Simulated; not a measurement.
# MoS₂: a line through an energy map

How does the energy of MoS₂ (P6_3/mmc, No. 194; 6 atoms in the cell) vary with amplitude of mode 16 (430 cm⁻¹), at amplitude of mode 10 (299 cm⁻¹) = −0.034 Å?

Computed with an electronic-structure code (DFT LDA+D3(BJ), scalar-relativistic, plane waves, PAW, unless a step's input says otherwise).

### 1 Starting point

It takes space group P6_3/mmc (No. 194, hexagonal). The conventional cell has a = 3.085 Å, b = 3.085 Å, c = 11.481 Å, α = 90.00°, β = 90.00°, γ = 120.00°. Mo (site symmetry -6m2) has 6 S at 2.37 Å in its first shell of neighbours. S (site symmetry 3m) is surrounded by 3 Mo at 2.37 Å.

Coordinates:

```
CELL_PARAMETERS angstrom
3.08475 0.00000 0.00000
-1.54238 2.67147 0.00000
0.00000 0.00000 11.48139
ATOMIC_POSITIONS crystal
Mo 0.33333 0.66667 0.25000
Mo 0.66667 0.33333 0.75000
S 0.33333 0.66667 0.61424
S 0.66667 0.33333 0.11424
S 0.33333 0.66667 0.88576
S 0.66667 0.33333 0.38576
```

This cell was relaxed beforehand with the same method: volume 15.77 Å³/atom, gap on the mesh 0.41 eV.

### 2 The scan

The energy is mapped over two normal modes frozen in (zone-centre modes of the cell shown).

First coordinate, amplitude of mode 10 (299 cm⁻¹), largest displacement: 7 values from −0.103 Å. Second coordinate, amplitude of mode 16 (430 cm⁻¹), largest displacement: 7 values from −0.06 Å.

Nothing else is relaxed (the cell and all other modes fixed). Energies count from the relaxed high-symmetry cell. Points are written as (first, second).

The modes come from a phonon run on the reference cell, made beforehand.

The patterns, per unit of each coordinate (Å):

| atom | x1 | y1 | z1 | x2 | y2 | z2 |
| --- | --- | --- | --- | --- | --- | --- |
| Mo1 | 0.000 | 0.000 | 0.000 | 0.000 | 0.000 | 0.000 |
| Mo2 | 0.000 | 0.000 | 0.000 | 0.000 | 0.000 | 0.000 |
| S3 | 0.000 | 1.000 | 0.000 | 0.000 | 0.000 | 1.000 |
| S4 | 0.000 | 1.000 | 0.000 | 0.000 | 0.000 | 1.000 |
| S5 | 0.000 | -1.000 | 0.000 | 0.000 | 0.000 | -1.000 |
| S6 | 0.000 | -1.000 | 0.000 | 0.000 | 0.000 | -1.000 |

### 3 Grid point (−0.034 Å, −0.06 Å)

input.yaml

```yaml
crystal:
  lattice:
    - [3.0847526027, 0.0, 0.0]
    - [-1.5423763013, 2.6714741183, 0.0]
    - [0.0, 0.0, 11.4813913446]
  atoms:
    - { symbol: Mo, position: [0.3333333333, 0.6666666667, 0.25] }
    - { symbol: Mo, position: [0.6666666667, 0.3333333333, 0.75] }
    - { symbol: S, position: [0.3269136567, 0.6538273134, 0.6090174373] }
    - { symbol: S, position: [0.66024699, 0.32049398, 0.1090174373] }
    - { symbol: S, position: [0.33975301, 0.67950602, 0.8909825627] }
    - { symbol: S, position: [0.6730863433, 0.3461726866, 0.3909825627] }
basis:
  ecutwfc: 420
kpoints:
  mp_grid: { grid: [12, 12, 4] }
hamiltonian:
  xc: lda
  pseudopotentials: { kind: paw, paw: { folder: soft_1 } }
  dispersion: d3bj
scf:
  occupations: { method: gaussian, width: 0.05 }
output:
  forces: true
  stress: true
  eigenvalues: true
  write_density: true
  write_potential: true
  elf: true
  volumetric_format: npy
```

On the command line:

```sh
> dft run input.yaml --threads 2 --pin off --max-ram 4096MiB --backend cpu --events-out ev --progress --plain --runs-dir out
```

Log, shortened:

```text
Warning: <dir> the record states the generating functional pbe (its physics header spells it `PBE`), which answers neither for hamiltonian.xc's functional nor for the lda family's — results may be inconsistent (PPs are generated against a specific XC)
[...]
Warning: the engine holds no damping parameters fitted to this dispersion correction and functional, so the run takes those fitted to pbe (hamiltonian.dispersion, under Limitations)
Warning: RAYON_NUM_THREADS=2 ignored (pool sized by the plan → 2); use --threads N
[...]
Pseudopotentials: kind: paw
Pseudopotential: Mo, paw, valence charge 14, recommended cutoff 420 eV (normal), <dir>
Pseudopotential: S, paw, valence charge 6, recommended cutoff 420 eV (normal), <dir>
Functional definition: SPW92
[...]
Crystal: 6 atoms, lattice volume = 94.616 Å³
Basis set: ecut = 420 eV, 1863 PW (Γ)
Bands: 32, of which v1, the nominal top of the filled ones, is band 26 counted from 1 (25 counted from 0)
Symmetry: 4 space group operations
Space group: C2/m (ITA 12), of the structure as read, at distance tolerance 4.6e-5 Å
k-points: 164 of 576
[...]
SCF iter   1: F=—  HF=-13174.170695 eV  |F-HF|=—  |Δ(HF+E_count)|=         —  Δρ=6.09e-2  dr2=4.77e0  ethr=3.10e-3  ⟨swp⟩=8.7  Hψ=27727  notcnv=0
[...]
SCF iter   7: F=-13172.452351 eV  HF=-13172.452351 eV  |F-HF|=3.36e-8  |Δ(HF+E_count)|=   5.88e-7  Δρ=9.90e-6  dr2=9.30e-8  ethr=1.92e-10  ⟨swp⟩=17.9  Hψ=46024  notcnv=0
[...]
SCF converged after 7 iterations
Free energy (F): -13172.452351 eV
[...]
E sigma→0 (E₀):  -13172.452351 eV
Entropy (-TS):   -0.000000 eV (-0.000 meV/atom)
Fermi energy:    13.123641 eV
[...]
--- Forces (eV/Å), atoms counted from 1 ---
  atom   1  Mo    -0.00000000    -0.01443199     0.00069746
  atom   2  Mo     0.00000000     0.01443199    -0.00069746
  atom   3  S      0.00000000     0.30512832     1.20480409
  atom   4  S      0.00000000     0.32203329     1.20421194
  atom   5  S     -0.00000000    -0.32203329    -1.20421194
  atom   6  S     -0.00000000    -0.30512832    -1.20480409
[...]
--- Stress (GPa, compression-positive) ---
       -4.002153      -0.000000      -0.000000
       -0.000000      -4.007807      -2.922141
       -0.000000      -2.922142     -10.612164
  P = ⅓ Tr σ = -6.2074 GPa (-62.074 kbar)
--- Band table (eV; the first three rows and the last of 164) ---
[...]
```

It took 32 s on 2 threads of Arm Neoverse N1, shared host; peak memory 0.57 GiB.

The maps below are laid out on this run's own conventional cell (a, b, c = 5.343, 3.085, 11.481 Å).

Density in a lattice plane of the grid's cell (edges 5.34 and 11.48 Å, at 0.000 of the third edge), which holds Mo and S.

Ten even steps from '0' (0.03 e/Å³) to '9' (7.09 e/Å³):
```
000111000000
000101100000
000111100000
000000035300
000000179810
000000035300
000111000000
000101000000
000111000000
000000000000
000000011100
000000010100
000000011100
000353000000
001897100000
000353000000
000000111100
000000110100
000000011100
000000000000
```
Columns run along the first of these edges and rows up along the second, over one cell in 12 and 20 even steps from the bottom left corner. Atoms in the plane (fractional): Mo at (0.33, 0.25), Mo at (0.67, 0.75), S at (0.33, 0.61), S at (0.66, 0.11), S at (0.34, 0.89), S at (0.67, 0.39).

ELF in the same plane.

Ten even steps from ' ' (0.00) to '@' (0.92):
```
  ..##@@@@@@##..        
  ::%%++  ==@@==......  
  ::####--##%%--::......
::::==****++--**##**....
++==--::....--##--##++--
::--==****++::**##**..::
  --%%##--%%%%::::......
  --%%--  ++%%--......  
  ::%%@@@@@@##..        
    ..==**--..--**==..  
          ..##@@@@@@%%::
    ......--%%++  --%%--
  ......::::%%%%--##%%--
::::..**##**::++****==--
++--++##--##--....::--==
::....**##**--++****==::
  ......::--%%##--####::
    ......==@@==  ++%%::
          ..##@@@@@@##..
    ..==**--..--**==..  
```
Columns run along the first of these edges and rows up along the second, over one cell in 12 and 20 even steps from the bottom left corner. Atoms in the plane (fractional): Mo at (0.33, 0.25), Mo at (0.67, 0.75), S at (0.33, 0.61), S at (0.66, 0.11), S at (0.34, 0.89), S at (0.67, 0.39).

Both are smooth fields of the valence electrons: close to the nuclei they are not physical.

The highest ELF values outside the cores: 0.93 in the shell around S, 0.9 Å from S; 0.92 beside S, off the lines to its neighbours, 0.9 Å from S; 0.86 on the S–Mo line, 0.8 Å from S.

That is 171 meV from the zero.

### 4 Point (−0.034 Å, −0.04 Å)

input.yaml

```yaml
crystal:
  lattice:
    - [3.0847526027, 0.0, 0.0]
    - [-1.5423763013, 2.6714741183, 0.0]
    - [0.0, 0.0, 11.4813913446]
  atoms:
    - { symbol: Mo, position: [0.3333333333, 0.6666666667, 0.25] }
    - { symbol: Mo, position: [0.6666666667, 0.3333333333, 0.75] }
    - { symbol: S, position: [0.3269136567, 0.6538273134, 0.6107593865] }
    - { symbol: S, position: [0.66024699, 0.32049398, 0.1107593865] }
    - { symbol: S, position: [0.33975301, 0.67950602, 0.8892406135] }
    - { symbol: S, position: [0.6730863433, 0.3461726866, 0.3892406135] }
basis:
  ecutwfc: 420
kpoints:
  mp_grid: { grid: [12, 12, 4] }
hamiltonian:
  xc: lda
  pseudopotentials: { kind: paw, paw: { folder: soft_1 } }
  dispersion: d3bj
scf:
  occupations: { method: gaussian, width: 0.05 }
output:
  forces: true
  stress: true
  eigenvalues: true
```

On the command line:

```sh
> dft run input.yaml --threads 2 --pin off --max-ram 4096MiB --backend cpu --events-out ev --progress --plain --runs-dir out
```

Log, shortened:

```text
[...]
SCF converged after 8 iterations
Free energy (F): -13172.533344 eV
[...]
E sigma→0 (E₀):  -13172.533344 eV
Fermi energy:    13.170171 eV
[...]
--- Forces (eV/Å), atoms counted from 1 ---
  atom   1  Mo    -0.00000000    -0.01579638     0.00070505
  atom   2  Mo     0.00000000     0.01579638    -0.00070505
  atom   3  S      0.00000000     0.31958727     0.81753433
  atom   4  S      0.00000000     0.33767469     0.81691124
  atom   5  S     -0.00000000    -0.33767469    -0.81691124
  atom   6  S     -0.00000000    -0.31958727    -0.81753433
[...]
--- Stress (GPa, compression-positive) ---
       -2.751111      -0.000000      -0.000000
       -0.000000      -2.757280      -3.083669
       -0.000000      -3.083669      -7.178299
  P = ⅓ Tr σ = -4.2289 GPa (-42.289 kbar)
--- Band table (eV; the first three rows and the last of 164) ---
[...]
```

Wall time 29 s (2 threads of Arm Neoverse N1, shared host); peak memory 0.58 GiB.

Energy on the map's scale: 90 meV.

### 5 Grid point (−0.034 Å, −0.02 Å)

input.yaml

```yaml
crystal:
  lattice:
    - [3.0847526027, 0.0, 0.0]
    - [-1.5423763013, 2.6714741183, 0.0]
    - [0.0, 0.0, 11.4813913446]
  atoms:
    - { symbol: Mo, position: [0.3333333333, 0.6666666667, 0.25] }
    - { symbol: Mo, position: [0.6666666667, 0.3333333333, 0.75] }
    - { symbol: S, position: [0.3269136567, 0.6538273134, 0.6125013356] }
    - { symbol: S, position: [0.66024699, 0.32049398, 0.1125013356] }
    - { symbol: S, position: [0.33975301, 0.67950602, 0.8874986644] }
    - { symbol: S, position: [0.6730863433, 0.3461726866, 0.3874986644] }
basis:
  ecutwfc: 420
kpoints:
  mp_grid: { grid: [12, 12, 4] }
hamiltonian:
  xc: lda
  pseudopotentials: { kind: paw, paw: { folder: soft_1 } }
  dispersion: d3bj
scf:
  occupations: { method: gaussian, width: 0.05 }
output:
  forces: true
  stress: true
  eigenvalues: true
```

On the command line:

```sh
> dft run input.yaml --threads 2 --pin off --max-ram 4096MiB --backend cpu --events-out ev --progress --plain --runs-dir out
```

Log, shortened:

```text
[...]
SCF converged after 8 iterations
Free energy (F): -13172.582602 eV
[...]
E sigma→0 (E₀):  -13172.582602 eV
Fermi energy:    13.218686 eV
[...]
--- Forces (eV/Å), atoms counted from 1 ---
  atom   1  Mo    -0.00000000    -0.01722688     0.00075133
  atom   2  Mo     0.00000000     0.01722688    -0.00075133
  atom   3  S      0.00000000     0.33480387     0.41137630
  atom   4  S      0.00000000     0.35414806     0.41070581
  atom   5  S     -0.00000000    -0.35414806    -0.41070581
  atom   6  S     -0.00000000    -0.33480387    -0.41137630
[...]
--- Stress (GPa, compression-positive) ---
       -1.398038      -0.000000      -0.000000
       -0.000000      -1.404872      -3.247155
       -0.000000      -3.247155      -3.580531
  P = ⅓ Tr σ = -2.1278 GPa (-21.278 kbar)
--- Band table (eV; the first three rows and the last of 164) ---
[...]
```

It took 28 s on 2 threads of Arm Neoverse N1, shared host; peak memory 0.58 GiB.

That is 41 meV from the zero.

### 6 Changing settings: ecutwfc left out

Changes to input.yaml since step 5:

```diff
@@ -12,4 +12,2 @@
     - { symbol: S, position: [0.6730863433, 0.3461726866, 0.3874986644] }
-basis:
-  ecutwfc: 420
 kpoints:
@@ -24,3 +22,3 @@
   forces: true
+  eigenvalues: true
   stress: true
-  eigenvalues: true
```

On the command line:

```sh
> dft run input.yaml --threads 2 --pin off --max-ram 4096MiB --backend cpu --events-out ev --progress --plain --runs-dir out
```

Log, shortened:

```text
Warning: <dir> the record states the generating functional pbe (its physics header spells it `PBE`), which answers neither for hamiltonian.xc's functional nor for the lda family's — results may be inconsistent (PPs are generated against a specific XC)
[...]
Warning: the engine holds no damping parameters fitted to this dispersion correction and functional, so the run takes those fitted to pbe (hamiltonian.dispersion, under Limitations)
Warning: RAYON_NUM_THREADS=2 ignored (pool sized by the plan → 2); use --threads N
[...]
[... 4 set-up lines as earlier in the session ...]
[...]
Crystal: 6 atoms, lattice volume = 94.616 Å³
Basis set: ecut = 420 eV, 1863 PW (Γ)
Bands: 32, of which v1, the nominal top of the filled ones, is band 26 counted from 1 (25 counted from 0)
[... 2 set-up lines as earlier in the session ...]
k-points: 164 of 576
[...]
SCF iter   1: F=—  HF=-13174.292555 eV  |F-HF|=—  |Δ(HF+E_count)|=         —  Δρ=6.17e-2  dr2=4.76e0  ethr=3.10e-3  ⟨swp⟩=9.0  Hψ=28640  notcnv=0
[...]
SCF iter   8: F=-13172.582602 eV  HF=-13172.582602 eV  |F-HF|=1.31e-9  |Δ(HF+E_count)|=   1.23e-8  Δρ=1.99e-6  dr2=3.96e-9  ethr=1.92e-10  ⟨swp⟩=5.0  Hψ=19046  notcnv=0
[...]
SCF converged after 8 iterations
Free energy (F): -13172.582602 eV
[...]
E sigma→0 (E₀):  -13172.582602 eV
Fermi energy:    13.218686 eV
[...]
--- Forces (eV/Å), atoms counted from 1 ---
  atom   1  Mo    -0.00000000    -0.01722688     0.00075133
  atom   2  Mo     0.00000000     0.01722688    -0.00075133
  atom   3  S      0.00000000     0.33480387     0.41137630
  atom   4  S      0.00000000     0.35414806     0.41070581
  atom   5  S     -0.00000000    -0.35414806    -0.41070581
  atom   6  S     -0.00000000    -0.33480387    -0.41137630
[...]
--- Stress (GPa, compression-positive) ---
       -1.398038      -0.000000      -0.000000
       -0.000000      -1.404872      -3.247155
       -0.000000      -3.247155      -3.580531
  P = ⅓ Tr σ = -2.1278 GPa (-21.278 kbar)
--- Band table (eV; the first three rows and the last of 164) ---
[...]
```

Wall time 29 s (2 threads of Arm Neoverse N1, shared host); peak memory 0.58 GiB.

| run | ending | energy change | pressure (GPa) | gap (eV) | force (eV/Å) | cycles | time |
| --- | --- | --- | --- | --- | --- | --- | --- |
| step 5 | converged | 0 | -2.1 | 0.36 | 0.54 | 8 | 28 s |
| variant | converged | 0.0 meV/atom | -2.1 | 0.36 | 0.54 | 8 | 29 s |

The changed keys (ecutwfc) make no visible difference here (energy 0.0 meV/atom).

### 7 Grid point (−0.034 Å, 0.00 Å)

input.yaml

```yaml
crystal:
  lattice:
    - [3.0847526027, 0.0, 0.0]
    - [-1.5423763013, 2.6714741183, 0.0]
    - [0.0, 0.0, 11.4813913446]
  atoms:
    - { symbol: Mo, position: [0.3333333333, 0.6666666667, 0.25] }
    - { symbol: Mo, position: [0.6666666667, 0.3333333333, 0.75] }
    - { symbol: S, position: [0.3269136567, 0.6538273134, 0.6142432848] }
    - { symbol: S, position: [0.66024699, 0.32049398, 0.1142432848] }
    - { symbol: S, position: [0.33975301, 0.67950602, 0.8857567152] }
    - { symbol: S, position: [0.6730863433, 0.3461726866, 0.3857567152] }
basis:
  ecutwfc: 420
kpoints:
  mp_grid: { grid: [12, 12, 4] }
hamiltonian:
  xc: lda
  pseudopotentials: { kind: paw, paw: { folder: soft_1 } }
  dispersion: d3bj
scf:
  occupations: { method: gaussian, width: 0.05 }
output:
  forces: true
  stress: true
  eigenvalues: true
  write_density: true
  write_potential: true
  elf: true
  volumetric_format: npy
```

On the command line:

```sh
> dft run input.yaml --threads 2 --pin off --max-ram 4096MiB --backend cpu --events-out ev --progress --plain --runs-dir out
```

Log, shortened:

```text
Warning: <dir> the record states the generating functional pbe (its physics header spells it `PBE`), which answers neither for hamiltonian.xc's functional nor for the lda family's — results may be inconsistent (PPs are generated against a specific XC)
[...]
Warning: the engine holds no damping parameters fitted to this dispersion correction and functional, so the run takes those fitted to pbe (hamiltonian.dispersion, under Limitations)
Warning: RAYON_NUM_THREADS=2 ignored (pool sized by the plan → 2); use --threads N
[...]
[... 4 set-up lines as earlier in the session ...]
[...]
Crystal: 6 atoms, lattice volume = 94.616 Å³
Basis set: ecut = 420 eV, 1863 PW (Γ)
Bands: 32, of which v1, the nominal top of the filled ones, is band 26 counted from 1 (25 counted from 0)
[... 2 set-up lines as earlier in the session ...]
k-points: 164 of 576
[...]
SCF iter   1: F=—  HF=-13174.303632 eV  |F-HF|=—  |Δ(HF+E_count)|=         —  Δρ=6.20e-2  dr2=4.75e0  ethr=3.10e-3  ⟨swp⟩=9.0  Hψ=28759  notcnv=0
[...]
SCF iter   8: F=-13172.598591 eV  HF=-13172.598591 eV  |F-HF|=1.72e-9  |Δ(HF+E_count)|=   7.13e-9  Δρ=2.21e-6  dr2=4.75e-9  ethr=1.92e-10  ⟨swp⟩=16.7  Hψ=41845  notcnv=0
[...]
SCF converged after 8 iterations
Free energy (F): -13172.598591 eV
[...]
E sigma→0 (E₀):  -13172.598591 eV
Fermi energy:    13.269108 eV
[...]
--- Forces (eV/Å), atoms counted from 1 ---
  atom   1  Mo    -0.00000000    -0.01872976     0.00079986
  atom   2  Mo     0.00000000     0.01872976    -0.00079986
  atom   3  S      0.00000000     0.35079736    -0.01425461
  atom   4  S      0.00000000     0.37148027    -0.01497668
  atom   5  S     -0.00000000    -0.37148027     0.01497668
  atom   6  S     -0.00000000    -0.35079736     0.01425461
[...]
--- Stress (GPa, compression-positive) ---
        0.060963      -0.000000      -0.000000
       -0.000000       0.053337      -3.412545
       -0.000000      -3.412545       0.178152
  P = ⅓ Tr σ = 0.0975 GPa (0.975 kbar)
--- Band table (eV; the first three rows and the last of 164) ---
[...]
```

Wall time 34 s (2 threads of Arm Neoverse N1, shared host); peak memory 0.57 GiB.

The maps below are laid out on this run's own conventional cell (a, b, c = 5.343, 3.085, 11.481 Å).

Density in a lattice plane of the grid's cell (edges 5.34 and 11.48 Å, at 0.000 of the third edge), which holds Mo and S.

Ten even steps from '0' (0.03 e/Å³) to '9' (7.09 e/Å³):
```
000011000000
000101000000
000111100000
000000035300
000000179810
000000035300
000111000000
000101000000
000110000000
000000000000
000000001100
000000010100
000000011100
000353000000
001897100000
000353000000
000000111100
000000010100
000000011000
000000000000
```
Columns run along the first of these edges and rows up along the second, over one cell in 12 and 20 even steps from the bottom left corner. Atoms in the plane (fractional): Mo at (0.33, 0.25), Mo at (0.67, 0.75), S at (0.33, 0.61), S at (0.66, 0.11), S at (0.34, 0.89), S at (0.67, 0.39).

ELF in the same plane.

Ten even steps from ' ' (0.01) to '@' (0.93):
```
  ..##@@@@@@##..        
  ::%%++  ==@@==......  
  ::####::##%%--::......
::::==******--**##**....
====--::....--##--##==--
::::++******::**##**....
  --%%**::##%%::........
  --%%==  **%%--......  
  ..##@@@@@@**          
    ..--++--  --++--..  
            **@@@@@@##..
    ......--%%**  ==%%--
  ........::%%##::**%%--
::....**##**::******++::
==--==##--##--....::--==
::....**##**--******==::
  ......::--%%##::####::
    ......==@@==  ++%%::
          ..##@@@@@@##..
      --++--..--++--    
```
Columns run along the first of these edges and rows up along the second, over one cell in 12 and 20 even steps from the bottom left corner. Atoms in the plane (fractional): Mo at (0.33, 0.25), Mo at (0.67, 0.75), S at (0.33, 0.61), S at (0.66, 0.11), S at (0.34, 0.89), S at (0.67, 0.39).

Both are smooth fields of the valence electrons: close to the nuclei they are not physical.

The highest ELF values outside the cores: 0.93 beside S, off the lines to its neighbours, 0.9 Å from S; 0.93 in the shell around S, 0.9 Å from S; 0.86 on the S–Mo line, 0.8 Å from S.

On the map this point reads 25 meV.

### 8 The run at (−0.034 Å, 0.02 Å)

input.yaml

```yaml
crystal:
  lattice:
    - [3.0847526027, 0.0, 0.0]
    - [-1.5423763013, 2.6714741183, 0.0]
    - [0.0, 0.0, 11.4813913446]
  atoms:
    - { symbol: Mo, position: [0.3333333333, 0.6666666667, 0.25] }
    - { symbol: Mo, position: [0.6666666667, 0.3333333333, 0.75] }
    - { symbol: S, position: [0.3269136567, 0.6538273134, 0.615985234] }
    - { symbol: S, position: [0.66024699, 0.32049398, 0.115985234] }
    - { symbol: S, position: [0.33975301, 0.67950602, 0.884014766] }
    - { symbol: S, position: [0.6730863433, 0.3461726866, 0.384014766] }
basis:
  ecutwfc: 420
kpoints:
  mp_grid: { grid: [12, 12, 4] }
hamiltonian:
  xc: lda
  pseudopotentials: { kind: paw, paw: { folder: soft_1 } }
  dispersion: d3bj
scf:
  occupations: { method: gaussian, width: 0.05 }
output:
  forces: true
  stress: true
  eigenvalues: true
```

On the command line:

```sh
> dft run input.yaml --threads 2 --pin off --max-ram 4096MiB --backend cpu --events-out ev --progress --plain --runs-dir out
```

Log, shortened:

```text
Warning: <dir> the record states the generating functional pbe (its physics header spells it `PBE`), which answers neither for hamiltonian.xc's functional nor for the lda family's — results may be inconsistent (PPs are generated against a specific XC)
[...]
Warning: the engine holds no damping parameters fitted to this dispersion correction and functional, so the run takes those fitted to pbe (hamiltonian.dispersion, under Limitations)
Warning: RAYON_NUM_THREADS=2 ignored (pool sized by the plan → 2); use --threads N
[...]
[... 4 set-up lines as earlier in the session ...]
[...]
Crystal: 6 atoms, lattice volume = 94.616 Å³
Basis set: ecut = 420 eV, 1863 PW (Γ)
Bands: 32, of which v1, the nominal top of the filled ones, is band 26 counted from 1 (25 counted from 0)
[... 2 set-up lines as earlier in the session ...]
k-points: 164 of 576
[...]
SCF iter   1: F=—  HF=-13174.278974 eV  |F-HF|=—  |Δ(HF+E_count)|=         —  Δρ=6.24e-2  dr2=4.74e0  ethr=3.10e-3  ⟨swp⟩=9.1  Hψ=28867  notcnv=0
[...]
SCF iter   8: F=-13172.579727 eV  HF=-13172.579727 eV  |F-HF|=1.30e-9  |Δ(HF+E_count)|=  2.55e-10  Δρ=2.16e-6  dr2=4.57e-9  ethr=1.92e-10  ⟨swp⟩=12.5  Hψ=26124  notcnv=0
[...]
SCF converged after 8 iterations
Free energy (F): -13172.579727 eV
[...]
E sigma→0 (E₀):  -13172.579727 eV
Fermi energy:    13.321351 eV
[...]
--- Forces (eV/Å), atoms counted from 1 ---
  atom   1  Mo    -0.00000000    -0.02031044     0.00085482
  atom   2  Mo     0.00000000     0.02031044    -0.00085482
  atom   3  S      0.00000000     0.36758114    -0.45998722
  atom   4  S      0.00000000     0.38969066    -0.46076606
  atom   5  S     -0.00000000    -0.38969066     0.46076606
  atom   6  S     -0.00000000    -0.36758114     0.45998722
[...]
--- Stress (GPa, compression-positive) ---
        1.629612      -0.000000      -0.000000
       -0.000000       1.621072      -3.579731
       -0.000000      -3.579731       4.094629
  P = ⅓ Tr σ = 2.4484 GPa (24.484 kbar)
--- Band table (eV; the first three rows and the last of 164) ---
[...]
```

It took 28 s on 2 threads of Arm Neoverse N1, shared host; peak memory 0.58 GiB.

That is 44 meV from the zero.

(Continued in part 2 of 2.)
